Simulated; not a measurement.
# W2O5: a trial structure relaxed, part 2 of 3

Where does W2O5 go from the start given, structure listed in a database for this formula (Pba2, No. 32)?

DFT PBE, scalar-relativistic, plane waves, PAW. Earlier steps stand in the parts before.

## Step 3: A loose first relaxation

Changes to input.yaml since step 2:

```diff
@@ -33 +33,6 @@
   eigenvalues: true
+relax:
+  adjacent_minimum: "off"
+  f_tol: 0.04
+  max_steps: 70
+  cell: { stress_tol: 0.4 }
```

The run is started by

```bash
$ dft run input.yaml --threads 1 --pin off --max-ram 2560MiB --backend cpu --events-out ev --progress --plain --runs-dir out
```

Standard output:

```text
Warning: RAYON_NUM_THREADS=1 ignored (pool sized by the plan → 1); use --threads N
Engine: dft, aarch64-unknown-linux-gnu
Pseudopotentials: kind: paw
Pseudopotential: W, paw, valence charge 14, recommended cutoff 420 eV (normal), W.paw
Pseudopotential: O, paw, valence charge 6, recommended cutoff 420 eV (normal), O.paw
Functional definition: PBE
  parameter kappa = 0.804
  parameter beta = 0.06672455060314922
  exchange = pbe_x(kappa = kappa, mu = beta*pi^2/3)
  correlation = pbe_c(beta = beta)
Crystal: 14 atoms, lattice volume = 226.210 Å³
Basis set: ecut = 420 eV, 4385 PW (Γ), exchange–correlation on 80×144×50 points (8 copies of the dense FFT grid, shifted against one another)
Bands: 72, of which v1, the nominal top of the filled ones, is band 58 counted from 1 (57 counted from 0)
Symmetry: 4 space group operations
Space group: Pba2 (ITA 32), of the structure as read, at distance tolerance 6.1e-5 Å
k-points: 24 of 48 (time reversal used)
Non-local potential: W, projectors of the file, l = 0: 3, l = 1: 2, l = 2: 2, l = 3: 1
Non-local potential: O, projectors of the file, l = 0: 2, l = 1: 2, l = 2: 1
PAW form: soft (Blöchl's): semilocal exchange-correlation on the pseudo side does not see the compensation charge
PAW one-centre angular grid: W, 590 points (default); XC on 64 Gauss nodes
PAW one-centre angular grid: O, 110 points (default); XC on 64 Gauss nodes
Initial density: superposition of atomic densities (neutral atoms: chi_scale 0, normalization atom), corrected by the library's trained network
Initial wavefunctions: pseudopotential atomic-orbital guess
Functional: x = pbe(κ = 0.804, μ = 0.2195149727645171), c = pbe(β = 0.06672455060314922)
SCF iter   1: F=—  HF=-47214.670899 eV  |F-HF|=—  |Δ(HF+E_count)|=         —  Δρ=8.01e-3  dr2=6.80e-2  ethr=1.77e-3  ⟨swp⟩=5.8  Hψ=6635  notcnv=0
preconditioner: auto → LDOS  [metal: Δε(μ)=0.089 eV  Ē_g=10.398 eV  σ=0.100 eV  W_gap=0.47  n_scr=58 (ndim 8)  ℏωp=22.6 eV  f_vac=0.189  D(μ)=5.17/eV (n_scr^D=26)  β→1.0]
SCF iter   2: F=—  HF=-47214.675405 eV  |F-HF|=—  |Δ(HF+E_count)|=   4.51e-3  Δρ=3.55e-3  dr2=2.16e-2  ethr=5.87e-5  ⟨swp⟩=2.2  Hψ=3093  notcnv=0  defer=43
SCF iter   3: F=—  HF=-47214.674163 eV  |F-HF|=—  |Δ(HF+E_count)|=   1.24e-3  Δρ=2.44e-3  dr2=1.18e-2  ethr=1.86e-5  ⟨swp⟩=2.0  Hψ=2540  notcnv=0  defer=43
SCF iter   4: F=—  HF=-47214.672385 eV  |F-HF|=—  |Δ(HF+E_count)|=   1.78e-3  Δρ=7.30e-4  dr2=1.05e-3  ethr=1.02e-5  ⟨swp⟩=2.0  Hψ=2230  notcnv=0  defer=43
SCF iter   5: F=—  HF=-47214.672273 eV  |F-HF|=—  |Δ(HF+E_count)|=   1.12e-4  Δρ=2.14e-4  dr2=9.57e-5  ethr=9.08e-7  ⟨swp⟩=2.0  Hψ=2333  notcnv=0  defer=43
SCF iter   6: F=—  HF=-47214.671934 eV  |F-HF|=—  |Δ(HF+E_count)|=   3.39e-4  Δρ=6.17e-5  dr2=8.32e-6  ethr=8.25e-8  ⟨swp⟩=2.0  Hψ=2583  notcnv=0  defer=68
SCF iter   7: F=—  HF=-47214.671936 eV  |F-HF|=—  |Δ(HF+E_count)|=   1.78e-6  Δρ=1.14e-5  dr2=3.45e-7  ethr=7.18e-9  ⟨swp⟩=2.0  Hψ=2424  notcnv=0  defer=68
SCF iter   8: F=-47214.671936 eV  HF=-47214.671936 eV  |F-HF|=2.12e-8  |Δ(HF+E_count)|=   4.62e-8  Δρ=3.09e-6  dr2=1.41e-8  ethr=8.62e-11  ⟨swp⟩=10.0  Hψ=7979  notcnv=0
SCF 1 converged in 8 iterations: F = -47214.671936 eV  dr2 = 1.41e-8
relax step   1: F+E_penalty+E_count = -47214.67193594 eV  Δ(F+E_penalty+E_count) = +0.000e0 eV  max|allowed force component| = 1.268e0 eV/Å  Δτ_max = 0.0000 Å  P = -10.551 GPa  Ω = 226.210 Å³  (8 SCF iters, dr2 threshold 1.00e-7 eV, accepted)
Crystal: 14 atoms, lattice volume = 219.961 Å³
Basis set: ecut = 420 eV, 4277 PW (Γ), exchange–correlation on 80×144×50 points (8 copies of the dense FFT grid, shifted against one another)
Initial density: handed on by an earlier stage of this run
Initial wavefunctions: those handed on with the density
iter 1 solved again at ethr=2.87e-4 eV; its pass at ethr=3.10e-3 eV (dr2=3.33e-1 eV) is discarded
SCF iter   1: F=—  HF=-47215.576553 eV  |F-HF|=—  |Δ(HF+E_count)|=         —  Δρ=1.44e-2  dr2=3.37e-1  ethr=2.87e-4  ⟨swp⟩=1.0  Hψ=8490  notcnv=0
preconditioner: auto → LDOS  [metal: Δε(μ)=0.077 eV  Ē_g=10.957 eV  σ=0.100 eV  W_gap=0.41  n_scr=58 (ndim 8)  ℏωp=22.9 eV  f_vac=0.204  D(μ)=3.83/eV (n_scr^D=16)  β→1.0]
SCF iter   2: F=—  HF=-47215.544770 eV  |F-HF|=—  |Δ(HF+E_count)|=   3.18e-2  Δρ=1.20e-2  dr2=2.33e-1  ethr=2.87e-4  ⟨swp⟩=2.9  Hψ=3182  notcnv=0
SCF iter   3: F=—  HF=-47215.486623 eV  |F-HF|=—  |Δ(HF+E_count)|=   5.81e-2  Δρ=3.41e-3  dr2=2.22e-2  ethr=2.01e-4  ⟨swp⟩=2.0  Hψ=3082  notcnv=0  defer=63
SCF iter   4: F=—  HF=-47215.482681 eV  |F-HF|=—  |Δ(HF+E_count)|=   3.94e-3  Δρ=1.01e-3  dr2=2.09e-3  ethr=1.91e-5  ⟨swp⟩=2.0  Hψ=2614  notcnv=0  defer=63
SCF iter   5: F=—  HF=-47215.482388 eV  |F-HF|=—  |Δ(HF+E_count)|=   2.93e-4  Δρ=2.23e-4  dr2=8.40e-5  ethr=1.80e-6  ⟨swp⟩=2.0  Hψ=2318  notcnv=0  defer=63
SCF iter   6: F=—  HF=-47215.481906 eV  |F-HF|=—  |Δ(HF+E_count)|=   4.82e-4  Δρ=7.55e-5  dr2=9.94e-6  ethr=7.24e-8  ⟨swp⟩=2.0  Hψ=2424  notcnv=0  defer=63
SCF iter   7: F=—  HF=-47215.481915 eV  |F-HF|=—  |Δ(HF+E_count)|=   9.31e-6  Δρ=2.87e-5  dr2=1.61e-6  ethr=1.21e-9  ⟨swp⟩=9.8  Hψ=8073  notcnv=0
SCF iter   8: F=-47215.481917 eV  HF=-47215.481917 eV  |F-HF|=1.02e-9  |Δ(HF+E_count)|=   1.75e-6  Δρ=7.31e-6  dr2=1.69e-7  ethr=1.21e-9  ⟨swp⟩=5.7  Hψ=6402  notcnv=0
SCF 2 converged in 8 iterations: F = -47215.481917 eV  dr2 = 1.69e-7
relax step   2: F+E_penalty+E_count = -47215.48191690 eV  Δ(F+E_penalty+E_count) = -8.100e-1 eV  max|allowed force component| = 7.167e-1 eV/Å  Δτ_max = 0.1436 Å  P = +0.138 GPa  Ω = 219.961 Å³  energy of the carried Pulay correction = +2.129e-2 eV  (8 SCF iters, dr2 threshold 1.40e-6 eV, accepted)
Crystal: 14 atoms, lattice volume = 224.748 Å³
iter 1 solved again at ethr=1.08e-4 eV; its pass at ethr=3.10e-3 eV (dr2=1.25e-1 eV) is discarded
SCF iter   1: F=—  HF=-47215.655765 eV  |F-HF|=—  |Δ(HF+E_count)|=         —  Δρ=8.77e-3  dr2=1.28e-1  ethr=1.08e-4  ⟨swp⟩=1.7  Hψ=8347  notcnv=0
preconditioner: auto → LDOS  [insulator: Δε(μ)=0.161 eV  Ē_g=10.964 eV  σ=0.100 eV  W_gap=0.56  n_scr=58 (ndim 8)  ℏωp=22.7 eV  f_vac=0.235  D(μ)=4.11/eV (n_scr^D=18)  ε∞_Penn≈5.3  β→1.0]
SCF iter   2: F=—  HF=-47215.643625 eV  |F-HF|=—  |Δ(HF+E_count)|=   1.21e-2  Δρ=4.52e-3  dr2=5.49e-2  ethr=1.08e-4  ⟨swp⟩=2.2  Hψ=3026  notcnv=0
SCF iter   3: F=—  HF=-47215.630691 eV  |F-HF|=—  |Δ(HF+E_count)|=   1.29e-2  Δρ=2.60e-3  dr2=1.43e-2  ethr=4.73e-5  ⟨swp⟩=2.0  Hψ=3079  notcnv=0
SCF iter   4: F=—  HF=-47215.627925 eV  |F-HF|=—  |Δ(HF+E_count)|=   2.77e-3  Δρ=4.30e-4  dr2=3.61e-4  ethr=1.23e-5  ⟨swp⟩=2.0  Hψ=2610  notcnv=0
SCF iter   5: F=—  HF=-47215.627737 eV  |F-HF|=—  |Δ(HF+E_count)|=   1.88e-4  Δρ=1.02e-4  dr2=1.46e-5  ethr=3.11e-7  ⟨swp⟩=2.1  Hψ=2944  notcnv=0
SCF iter   6: F=—  HF=-47215.627756 eV  |F-HF|=—  |Δ(HF+E_count)|=   1.85e-5  Δρ=3.41e-5  dr2=1.76e-6  ethr=1.26e-8  ⟨swp⟩=2.0  Hψ=2447  notcnv=0
SCF iter   7: F=-47215.627759 eV  HF=-47215.627759 eV  |F-HF|=8.31e-8  |Δ(HF+E_count)|=   3.54e-6  Δρ=1.33e-5  dr2=3.14e-7  ethr=1.21e-9  ⟨swp⟩=7.7  Hψ=7144  notcnv=0
SCF 3 converged in 7 iterations: F = -47215.627759 eV  dr2 = 3.14e-7
relax step   3: F+E_penalty+E_count = -47215.62775898 eV  Δ(F+E_penalty+E_count) = -1.458e-1 eV  max|allowed force component| = 3.390e-1 eV/Å  Δτ_max = 0.1285 Å  P = +0.680 GPa  Ω = 224.748 Å³  energy of the carried Pulay correction = +4.927e-3 eV  (7 SCF iters, dr2 threshold 1.40e-6 eV, accepted)
[... from here on, the SCF cycles and remarks between the steps are left out ...]
relax step   4: F+E_penalty+E_count = -47215.70424375 eV  Δ(F+E_penalty+E_count) = -7.648e-2 eV  max|allowed force component| = 3.415e-1 eV/Å  Δτ_max = 0.1943 Å  P = -0.690 GPa  Ω = 233.119 Å³  energy of the carried Pulay correction = -2.287e-2 eV  (7 SCF iters, dr2 threshold 1.40e-6 eV, accepted)
relax step   5: F+E_penalty+E_count = -47215.74356144 eV  Δ(F+E_penalty+E_count) = -3.932e-2 eV  max|allowed force component| = 1.825e-1 eV/Å  Δτ_max = 0.1408 Å  P = -0.234 GPa  Ω = 233.844 Å³  energy of the carried Pulay correction = -2.523e-2 eV  (7 SCF iters, dr2 threshold 1.40e-6 eV, accepted)
relax step   6: F+E_penalty+E_count = -47215.74214754 eV  Δ(F+E_penalty+E_count) = +1.414e-3 eV  max|allowed force component| = 2.161e-1 eV/Å  Δτ_max = 0.0701 Å  P = +0.021 GPa  Ω = 235.226 Å³  energy of the carried Pulay correction = -2.971e-2 eV  (6 SCF iters, dr2 threshold 1.40e-6 eV, accepted)
relax step   7: F+E_penalty+E_count = -47215.74844613 eV  Δ(F+E_penalty+E_count) = -6.299e-3 eV  max|allowed force component| = 1.983e-2 eV/Å  Δτ_max = 0.0105 Å  P = +0.006 GPa  Ω = 235.137 Å³  energy of the carried Pulay correction = -2.942e-2 eV  (5 SCF iters, dr2 threshold 1.40e-6 eV, accepted)
relax step   8: F+E_penalty+E_count = -47215.86335510 eV  Δ(F+E_penalty+E_count) = -1.149e-1 eV  max|allowed force component| = 1.579e-2 eV/Å  Δτ_max = 0.0000 Å  P = +0.649 GPa  Ω = 235.137 Å³  stress off target by 1.76e0 GPa  SCF on the basis re-selected at this cell (its energy is not comparable with the rows above)  (6 SCF iters)
relax step   9: F+E_penalty+E_count = -47215.89859013 eV  Δ(F+E_penalty+E_count) = -3.524e-2 eV  max|allowed force component| = 6.625e-2 eV/Å  Δτ_max = 0.1199 Å  P = -0.120 GPa  Ω = 237.899 Å³  energy of the carried Pulay correction = -9.458e-3 eV  (7 SCF iters, dr2 threshold 1.40e-6 eV, accepted)
relax step  10: F+E_penalty+E_count = -47215.90019898 eV  Δ(F+E_penalty+E_count) = -1.609e-3 eV  max|allowed force component| = 3.680e-2 eV/Å  Δτ_max = 0.0436 Å  P = +0.136 GPa  Ω = 239.427 Å³  energy of the carried Pulay correction = -1.501e-2 eV  (7 SCF iters, dr2 threshold 5.10e-7 eV, accepted)
relax step  11: F+E_penalty+E_count = -47215.89585786 eV  Δ(F+E_penalty+E_count) = +4.341e-3 eV  max|allowed force component| = 5.109e-2 eV/Å  Δτ_max = 0.0826 Å  P = -0.298 GPa  Ω = 241.932 Å³  energy of the carried Pulay correction = -2.472e-2 eV  (8 SCF iters, accepted)
relax step  12: F+E_penalty+E_count = -47215.89745761 eV  Δ(F+E_penalty+E_count) = -1.600e-3 eV  max|allowed force component| = 3.921e-2 eV/Å  Δτ_max = 0.0141 Å  P = +0.078 GPa  Ω = 241.842 Å³  energy of the carried Pulay correction = -2.433e-2 eV  (5 SCF iters, dr2 threshold 7.46e-7 eV, accepted)
relax step  13: F+E_penalty+E_count = -47215.93504890 eV  Δ(F+E_penalty+E_count) = -3.759e-2 eV  max|allowed force component| = 4.005e-2 eV/Å  Δτ_max = 0.0000 Å  P = +0.177 GPa  Ω = 241.842 Å³  stress off target by 5.25e-1 GPa  SCF on the basis re-selected at this cell (its energy is not comparable with the rows above)  (6 SCF iters)
relax step  14: F+E_penalty+E_count = -47215.93638568 eV  Δ(F+E_penalty+E_count) = -1.337e-3 eV  max|allowed force component| = 8.870e-3 eV/Å  Δτ_max = 0.0330 Å  P = +0.018 GPa  Ω = 242.428 Å³  energy of the carried Pulay correction = -1.830e-3 eV  (6 SCF iters, dr2 threshold 6.89e-7 eV, accepted)
iter 1 solved again at ethr=1.99e-8 eV; its pass at ethr=3.10e-3 eV (dr2=2.31e-5 eV) is discarded
SCF iter   1: F=—  HF=-47215.938600 eV  |F-HF|=—  |Δ(HF+E_count)|=         —  Δρ=6.93e-5  dr2=1.03e-6  ethr=1.99e-8  ⟨swp⟩=4.0  Hψ=12351  notcnv=0
preconditioner: auto → LDOS  [metal: Δε(μ)=0.092 eV  Ē_g=10.964 eV  σ=0.100 eV  W_gap=0.45  n_scr=66 (ndim 8)  ℏωp=21.9 eV  f_vac=0.282  D(μ)=3.25/eV (n_scr^D=14)  β→1.0]
SCF iter   2: F=—  HF=-47215.938396 eV  |F-HF|=—  |Δ(HF+E_count)|=   2.04e-4  Δρ=1.66e-5  dr2=4.76e-7  ethr=8.92e-10  ⟨swp⟩=2.0  Hψ=2738  notcnv=0
SCF iter   3: F=—  HF=-47215.938395 eV  |F-HF|=—  |Δ(HF+E_count)|=   3.19e-7  Δρ=8.91e-6  dr2=1.49e-7  ethr=4.11e-10  ⟨swp⟩=2.0  Hψ=2717  notcnv=0
SCF iter   4: F=—  HF=-47215.938396 eV  |F-HF|=—  |Δ(HF+E_count)|=   2.16e-7  Δρ=2.92e-6  dr2=1.69e-8  ethr=1.28e-10  ⟨swp⟩=2.0  Hψ=2399  notcnv=0
SCF iter   5: F=-47215.938396 eV  HF=-47215.938396 eV  |F-HF|=4.44e-10  |Δ(HF+E_count)|=   1.55e-8  Δρ=6.28e-7  dr2=6.90e-10  ethr=7.72e-12  ⟨swp⟩=6.0  Hψ=6280  notcnv=0
SCF 15 converged in 5 iterations: F = -47215.938396 eV  dr2 = 6.90e-10
relax step  15: F+E_penalty+E_count = -47215.93839554 eV  Δ(F+E_penalty+E_count) = -2.010e-3 eV  max|allowed force component| = 8.830e-3 eV/Å  Δτ_max = 0.0000 Å  P = +0.022 GPa  Ω = 242.428 Å³  stress off target by 9.26e-2 GPa  SCF on the basis re-selected at this cell (its energy is not comparable with the rows above)  (5 SCF iters)
basis re-selected at this cell: Δ(F+E_penalty+E_count) = -2.010e-3 eV, ΔP = +0.004 GPa vs the last step (what re-selecting the basis moved, of the pressure what is left beyond the Pulay correction that the steps carried, after the strain that the cell walked since its last selection, with what the two solves' SCF thresholds leave and, on support functions, any second-order correction that the steps lacked; it is no measure of the basis error at this ecutwfc). This SCF's stress stands 9.26e-2 GPa from its target on what of the cell is left free (relax.cell.stress_tol is 4.00e-1 GPa) and its largest allowed force component is 8.83e-3 eV/Å (relax.f_tol is 4.00e-2 eV/Å): within both
SCF converged after 5 iterations
Free energy (F): -47215.938396 eV
Harris-Foulkes:  -47215.938396 eV  (|F-HF|=4.44e-10)
Internal energy: -47215.922148 eV  (E = F + TS)
E sigma→0 (E₀):  -47215.930272 eV
Entropy (-TS):   -0.016247 eV (-1.161 meV/atom)
Fermi energy:    7.336892 eV
--- Per-component energies (eV) ---
  E_band       = -1515.832924
  E_kinetic    = 3534.079665
  E_local      = -11890.219446  (includes V_loc(G=0)·N_el)
  E_nonlocal   = 480.092893
  E_hartree    = 4546.501662
  E_xc         = -1791.746759
  E_vxc        = -1877.260357  (∫ρ·V_xc dr)
  E_paw        = -35830.056467  (= ΣΔE_a)
  E_vpaw       = -855.552673  (= ΣTr[D̂ρ^β])
  E_aug_tail   = 0.024446  (compensation charges beyond the density's cutoff)
  E_ewald      = -6264.598142
  E_smearing   = -0.016247  (= −TS)
  E_closure    = -0.000000  (closes the sum)
  Σ components = -47215.938396   (vs F -47215.938396, Δ=0.00e0)
--- Forces (eV/Å), atoms counted from 1 ---
  atom   1  W     -0.00882955    -0.00362858     0.00013031
  atom   2  W      0.00882955     0.00362858     0.00013031
  atom   3  W     -0.00882955     0.00362858     0.00013031
  atom   4  W      0.00882955    -0.00362858     0.00013031
  atom   5  O     -0.00093015    -0.00028784     0.00041210
  atom   6  O      0.00093015     0.00028784     0.00041210
  atom   7  O     -0.00093015     0.00028784     0.00041210
  atom   8  O      0.00093015    -0.00028784     0.00041210
  atom   9  O      0.00202235    -0.00526933    -0.00010909
  atom  10  O     -0.00202235     0.00526933    -0.00010909
  atom  11  O      0.00202235     0.00526933    -0.00010909
  atom  12  O     -0.00202235    -0.00526933    -0.00010909
  atom  13  O      0.00000000     0.00000000    -0.00086603
  atom  14  O      0.00000000    -0.00000000    -0.00086603
  max |Σ_I F_I| component: 1.21e-6 eV/Å
--- Stress (GPa, compression-positive) ---
       -0.043810       0.000000       0.000000
        0.000000       0.092559       0.000000
        0.000000       0.000000       0.018082
  P = ⅓ Tr σ = 0.0223 GPa (0.223 kbar)
--- Band table (eV; the first three rows and the last of 24) ---
  k-point 0: bands = ["-69.0775", "-69.0773", "-69.0772", "-69.0770", "-33.6603", "-33.6596", "-33.6516", "-33.6504", "-33.3783", "-33.3761", "-33.3744", "-33.3722", "-33.2565", "-33.2562", "-33.2119", "-33.2101", "-13.6577", "-13.4695", "-13.3019", "-13.2015", "-12.9154", "-12.8493", "-12.7611", "-12.7273", "-12.3993", "-12.3201", "-1.7313", "-1.5135", "-0.8154", "-0.6651", "-0.3732", "-0.1210", "-0.1162", "0.2821", "0.2937", "0.3051", "0.3396", "0.6621", "1.2775", "1.4275", "1.4327", "1.5307", "1.6056", "1.6254", "1.7157", "1.8419", "2.3094", "2.6409", "2.7788", "2.7950", "2.8513", "2.8994", "2.9257", "3.2435", "3.2463", "3.5947", "6.2797", "6.4992", "6.6732", "7.7809", "7.8623", "8.4407", "8.4418", "8.8405", "9.2758", "10.0473", "10.1049", "10.1429", "10.2786", "10.3098", "10.4535", "10.6568"]
  k-point 1: bands = ["-69.0771", "-69.0770", "-69.0768", "-69.0767", "-33.6587", "-33.6580", "-33.6501", "-33.6489", "-33.4092", "-33.4069", "-33.4052", "-33.4029", "-33.2550", "-33.2546", "-33.2104", "-33.2087", "-13.5087", "-13.2794", "-13.0953", "-12.9447", "-12.8603", "-12.7507", "-12.7323", "-12.6497", "-12.3837", "-12.3084", "-1.7211", "-1.4959", "-0.8040", "-0.7415", "-0.6473", "-0.4988", "-0.3946", "-0.3749", "-0.3043", "0.3496", "0.4160", "0.7505", "0.7624", "0.9243", "1.2934", "1.5412", "1.6738", "1.8255", "2.0752", "2.1630", "2.1976", "2.2638", "2.8322", "2.8456", "2.9116", "3.0039", "3.1857", "3.3817", "3.4316", "3.4846", "6.4648", "6.9135", "7.0469", "7.7757", "7.9128", "8.3533", "8.5610", "9.0010", "9.0531", "9.1320", "9.3356", "9.4029", "9.4731", "10.2265", "10.3991", "10.8754"]
  k-point 2: bands = ["-69.0764", "-69.0763", "-69.0761", "-69.0760", "-33.6552", "-33.6545", "-33.6467", "-33.6455", "-33.4705", "-33.4681", "-33.4663", "-33.4638", "-33.2519", "-33.2515", "-33.2075", "-33.2057", "-13.3080", "-13.0190", "-12.9489", "-12.7303", "-12.4866", "-12.3945", "-12.3676", "-12.3383", "-12.3134", "-12.2820", "-1.7077", "-1.4572", "-1.1491", "-1.1310", "-1.0247", "-0.9964", "-0.7318", "-0.5028", "-0.1841", "-0.1146", "0.0408", "0.2118", "0.4705", "0.7344", "0.7820", "1.1470", "1.3302", "1.5972", "1.7716", "1.8411", "2.1620", "2.5628", "2.6470", "2.7202", "2.8943", "3.1457", "3.1741", "3.3180", "3.8828", "3.9349", "6.3069", "7.2626", "7.6625", "7.8289", "7.9096", "8.0599", "8.5972", "8.6067", "8.8170", "8.9905", "9.1295", "9.5142", "9.8062", "9.8561", "10.3042", "10.4723"]
  k-point 23: bands = ["-69.0759", "-69.0759", "-69.0758", "-69.0758", "-33.6488", "-33.6488", "-33.6487", "-33.6487", "-33.4989", "-33.4989", "-33.4964", "-33.4964", "-33.2500", "-33.2500", "-33.2049", "-33.2049", "-13.0972", "-13.0972", "-12.8346", "-12.8346", "-12.3207", "-12.3207", "-12.1089", "-12.1089", "-12.1062", "-12.1062", "-1.6225", "-1.6225", "-1.2046", "-1.2046", "-1.1550", "-1.1550", "-0.5164", "-0.5164", "-0.4812", "-0.4812", "0.1045", "0.1045", "0.5097", "0.5097", "1.0462", "1.0462", "1.0691", "1.0691", "1.4335", "1.4335", "1.6240", "1.6240", "2.8392", "2.8392", "2.8678", "2.8678", "3.1608", "3.1608", "4.0535", "4.0535", "7.7657", "7.7657", "8.1817", "8.1817", "8.2955", "8.2955", "8.3332", "8.3332", "8.8638", "8.8638", "9.1067", "9.1067", "9.6225", "9.6225", "9.8987", "9.8987"]
--- Relaxed structure (12 steps of the walk, 12 accepted, 3 SCFs on fresh bases) ---
  F+E_penalty+E_count = -47215.93839554 eV   max|allowed force component| = 8.830e-3 eV/Å   (the final SCF, on the basis selected at the relaxed cell)
  cell:  # Å, volume = 242.4283 Å³
    - [5.62538279321853, 0.0, 0.0]
    - [0.0, 11.86095693702695, 0.0]
    - [0.0, 0.0, 3.633386067243389]
  atoms:
    - { symbol: W, position: [0.15415739450051646, 0.35859633911261857, -4.925235299468048e-5] }
    - { symbol: W, position: [0.8458426054994835, 0.6414036608873812, -4.925235299468048e-5] }
    - { symbol: W, position: [0.6541573945005164, 0.1414036608873814, -4.925235299468002e-5] }
    - { symbol: W, position: [0.3458426054994836, 0.8585963391126187, -4.925235299468001e-5] }
    - { symbol: O, position: [0.2470533298129509, 0.38068723714934555, 0.49994893439334065] }
    - { symbol: O, position: [0.7529466701870493, 0.6193127628506542, 0.49994893439334065] }
    - { symbol: O, position: [0.7470533298129508, 0.11931276285065437, 0.49994893439334065] }
    - { symbol: O, position: [0.25294667018704914, 0.8806872371493455, 0.49994893439334065] }
    - { symbol: O, position: [0.4018051416640523, 0.23387491394745497, 0.9999522774442979] }
    - { symbol: O, position: [0.5981948583359478, 0.7661250860525448, 0.9999522774442979] }
    - { symbol: O, position: [-0.09819485833594775, 0.26612508605254487, 0.9999522774442979] }
    - { symbol: O, position: [1.098194858335948, 0.733874913947455, 0.9999522774442979] }
    - { symbol: O, position: [-1.6511578345511396e-18, 0.49999999999999994, -2.2918969288720003e-5] }
    - { symbol: O, position: [0.5, -2.3968514637719453e-20, -2.2918969288719532e-5] }
```

Run time: 11 min. Hardware: 1 thread of Arm Neoverse V1, shared host; peak memory 0.59 GiB.

Relaxation path:

```csv
step,energy from step 1 (eV/cell),largest force component (eV/Å),pressure (GPa),volume (Å³)
1,0.0000,1.2683,-10.55,226.21
2,-0.8100,0.7167,0.14,219.96
3,-0.9558,0.3390,0.68,224.75
4,-1.0323,0.3415,-0.69,233.12
5,-1.0716,0.1825,-0.23,233.84
6,-1.0702,0.2161,0.02,235.23
7,-1.0765,0.0198,0.01,235.14
8,-1.1914,0.0158,0.65,235.14
9,-1.2267,0.0663,-0.12,237.90
10,-1.2283,0.0368,0.14,239.43
11,-1.2239,0.0511,-0.30,241.93
12,-1.2255,0.0392,0.08,241.84
13,-1.2631,0.0401,0.18,241.84
14,-1.2645,0.0089,0.02,242.43
15,-1.2665,0.0088,0.02,242.43
```

Step 1 is the start. Steps 8, 13, 15 each repeat the geometry before them on a plane-wave basis chosen anew, so the energy can jump there without any move. The walk judges its steps with a correction for the finite basis (Pulay term) that this column leaves out, so accepted steps can climb here and lower ones be refused.

|  | before | after | change |
| --- | --- | --- | --- |
| a (Å) | 5.928 | 5.625 | -5.1 % |
| b (Å) | 10.339 | 11.861 | +14.7 % |
| c (Å) | 3.690 | 3.633 | -1.5 % |
| volume (Å³/atom) | 16.16 | 17.32 | +7.2 % |
| shortest distance (Å) | 1.851 | 1.794 | -3.1 % |
| space group (0.01 Å) | Pba2 | Pbam | changed |

(Continued in part 3 of 3.)
